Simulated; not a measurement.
## Molecular dynamics of W$_{4}$C$_{4}$F

input.yaml

```yaml
crystal:
  lattice:
    - [5.70794, 0.0, 0.0]
    - [0.0, 5.6022, 0.0]
    - [0.0, 0.0, 19.119351]
  atoms:
    - { symbol: W, position: [0.0, 0.0, 0.052303] }
    - { symbol: C, position: [0.0, 0.25, 0.1384848] }
    - { symbol: W, position: [0.25, 0.0, 0.1815758] }
    - { symbol: C, position: [0.25, 0.25, 0.2677576] }
    - { symbol: W, position: [0.0, 0.5, 0.052303] }
    - { symbol: C, position: [0.0, 0.75, 0.1384848] }
    - { symbol: W, position: [0.25, 0.5, 0.1815758] }
    - { symbol: C, position: [0.25, 0.75, 0.2677576] }
    - { symbol: W, position: [0.5, 0.0, 0.052303] }
    - { symbol: C, position: [0.5, 0.25, 0.1384848] }
    - { symbol: W, position: [0.75, 0.0, 0.1815758] }
    - { symbol: C, position: [0.75, 0.25, 0.2677576] }
    - { symbol: W, position: [0.5, 0.5, 0.052303] }
    - { symbol: C, position: [0.5, 0.75, 0.1384848] }
    - { symbol: W, position: [0.75, 0.5, 0.1815758] }
    - { symbol: C, position: [0.75, 0.75, 0.2677576] }
    - { symbol: F, position: [0.2688454, 0.5062543, 0.4753457] }
    - { symbol: F, position: [0.5165307, 0.5299663, 0.4779609] }
basis:
  ecutwfc: 420.0
kpoints:
  mp_grid: { grid: [3, 3, 1] }
hamiltonian:
  xc: pbe
  pseudopotentials: { kind: paw, paw: { folder: soft_1 } }
scf:
  occupations: { method: fermi_dirac, width: 0.15 }
  lower_state_search: "off"
md:
  timestep: 1.5
  n_steps: 490
  ensemble: nve
  initial_velocities: zero
  seed: 848473
  initial_site_velocities:
    - { site: 16, velocity: [0.0, 0.0, -0.027601] }
    - { site: 17, velocity: [0.0, 0.0, -0.027601] }
  constraints: [{ sites: [0, 4, 8, 12] }]
```

Launched with:

```bash
$ dft run input.yaml --threads 4 --pin off --max-ram 10240MiB --backend cpu --events-out ev --progress --plain --runs-dir out
```

It starts from an unrelaxed structure (largest force component 3.41 eV/Å).

Output, in part (step lines):

```
md step     0: t =     0.00 fs  T =   828.9 K  F+E_penalty+E_count = -86678.96567052 eV  E_kin = 1.500049 eV  conserved = -86677.46562155 eV  (13 SCF iters)
md step     1: t =     1.50 fs  T =   839.4 K  F+E_penalty+E_count = -86678.98471866 eV  E_kin = 1.519081 eV  conserved = -86677.46563794 eV  (7 SCF iters)
md step     2: t =     3.00 fs  T =   870.4 K  F+E_penalty+E_count = -86679.04081407 eV  E_kin = 1.575125 eV  conserved = -86677.46568901 eV  (8 SCF iters)
md step     3: t =     4.50 fs  T =   921.4 K  F+E_penalty+E_count = -86679.13312318 eV  E_kin = 1.667337 eV  conserved = -86677.46578648 eV  (8 SCF iters)
md step     4: t =     6.00 fs  T =   991.4 K  F+E_penalty+E_count = -86679.26008966 eV  E_kin = 1.794134 eV  conserved = -86677.46595593 eV  (8 SCF iters)
md step     5: t =     7.50 fs  T =  1079.1 K  F+E_penalty+E_count = -86679.41907583 eV  E_kin = 1.952827 eV  conserved = -86677.46624839 eV  (5 SCF iters)
md step     6: t =     9.00 fs  T =  1182.0 K  F+E_penalty+E_count = -86679.60567196 eV  E_kin = 2.138929 eV  conserved = -86677.46674269 eV  (4 SCF iters)
md step     7: t =    10.50 fs  T =  1295.9 K  F+E_penalty+E_count = -86679.81258156 eV  E_kin = 2.345029 eV  conserved = -86677.46755245 eV  (4 SCF iters)
[... lines left out ...]
md step   489: t =   733.50 fs  T =  3696.8 K  F+E_penalty+E_count = -86684.15218504 eV  E_kin = 6.689829 eV  conserved = -86677.46235647 eV  (5 SCF iters)
md step   490: t =   735.00 fs  T =  3583.0 K  F+E_penalty+E_count = -86683.94610137 eV  E_kin = 6.483932 eV  conserved = -86677.46216972 eV  (8 SCF iters)
```

The steps, from the saved trajectory:

| time (fs) | T (K) | potential energy less start (eV) | conserved less start (meV/atom) |
| --- | --- | --- | --- |
| 0 | 829 | 0.000 | 0.00 |
| 24 | 1365 | -0.975 | -0.27 |
| 48 | 1528 | -1.268 | -0.19 |
| 72 | 1289 | -0.836 | -0.20 |
| 96 | 1307 | -0.863 | 0.07 |
| 120 | 3927 | -5.659 | -2.96 |
| 144 | 5175 | -7.961 | -5.37 |
| 168 | 3222 | -4.331 | -0.07 |
| 192 | 2447 | -2.916 | 0.68 |
| 216 | 5531 | -8.503 | 0.29 |
| 240 | 4106 | -5.922 | 0.48 |
| 264 | 3703 | -5.195 | 0.38 |
| 288 | 4742 | -7.096 | -0.81 |
| 312 | 5151 | -7.828 | -0.39 |
| 336 | 6284 | -9.888 | -0.89 |
| 360 | 4497 | -6.660 | -1.21 |
| 384 | 5046 | -7.659 | -1.55 |
| 408 | 4999 | -7.553 | -0.42 |
| 432 | 4457 | -6.570 | -0.24 |
| 456 | 3605 | -5.017 | 0.39 |
| 480 | 4239 | -6.175 | -0.23 |
| 504 | 5012 | -7.591 | -1.17 |
| 528 | 4770 | -7.172 | -2.22 |
| 552 | 4743 | -7.116 | -1.78 |
| 576 | 4314 | -6.317 | -0.56 |
| 600 | 3185 | -4.256 | 0.43 |
| 624 | 5001 | -7.558 | -0.49 |
| 648 | 4247 | -6.204 | -1.05 |
| 672 | 4717 | -7.051 | -0.79 |
| 696 | 3578 | -4.959 | 0.87 |
| 720 | 5692 | -8.815 | -0.83 |

The run went to its last step. The conserved energy wandered by up to 6.0 meV per atom (net 0.2 meV per atom), which is poor conservation. A run of 0.73 ps of so small a system gives no equilibrium averages. Limits of this set-up: coarse k mesh, thin slab, slab without dipole correction, no dispersion correction for a molecule that may bind weakly, a typed lattice constant that wasn't relaxed here.

Mean squared displacements from the first frame to the last: W 0.08 Å², C 8.35 Å², F 63.93 Å².

Last frame:

```xyz
18
Lattice="5.7079 0.0000 0.0000 0.0000 5.6022 0.0000 0.0000 0.0000 19.1194" Properties=species:S:1:pos:R:3
W 0.000 0.000 1.000
C 0.056 1.553 2.234
W 1.060 -0.002 3.822
C 2.995 -2.500 6.383
W 0.000 2.801 1.000
C 0.177 4.261 2.760
W 1.519 2.947 3.445
C -0.598 2.084 5.648
W 2.854 0.000 1.000
C 2.649 1.403 2.670
W 4.260 0.115 3.229
C 6.293 -3.881 5.015
W 2.854 2.801 1.000
C 2.794 4.370 2.394
W 4.169 2.937 4.003
C 2.142 2.878 5.304
F 3.288 -1.551 7.438
F -2.270 -5.030 5.733
```

The run took 49 min on 4 threads of Arm Neoverse V2, on a shared host, peak memory 1.7 GiB.
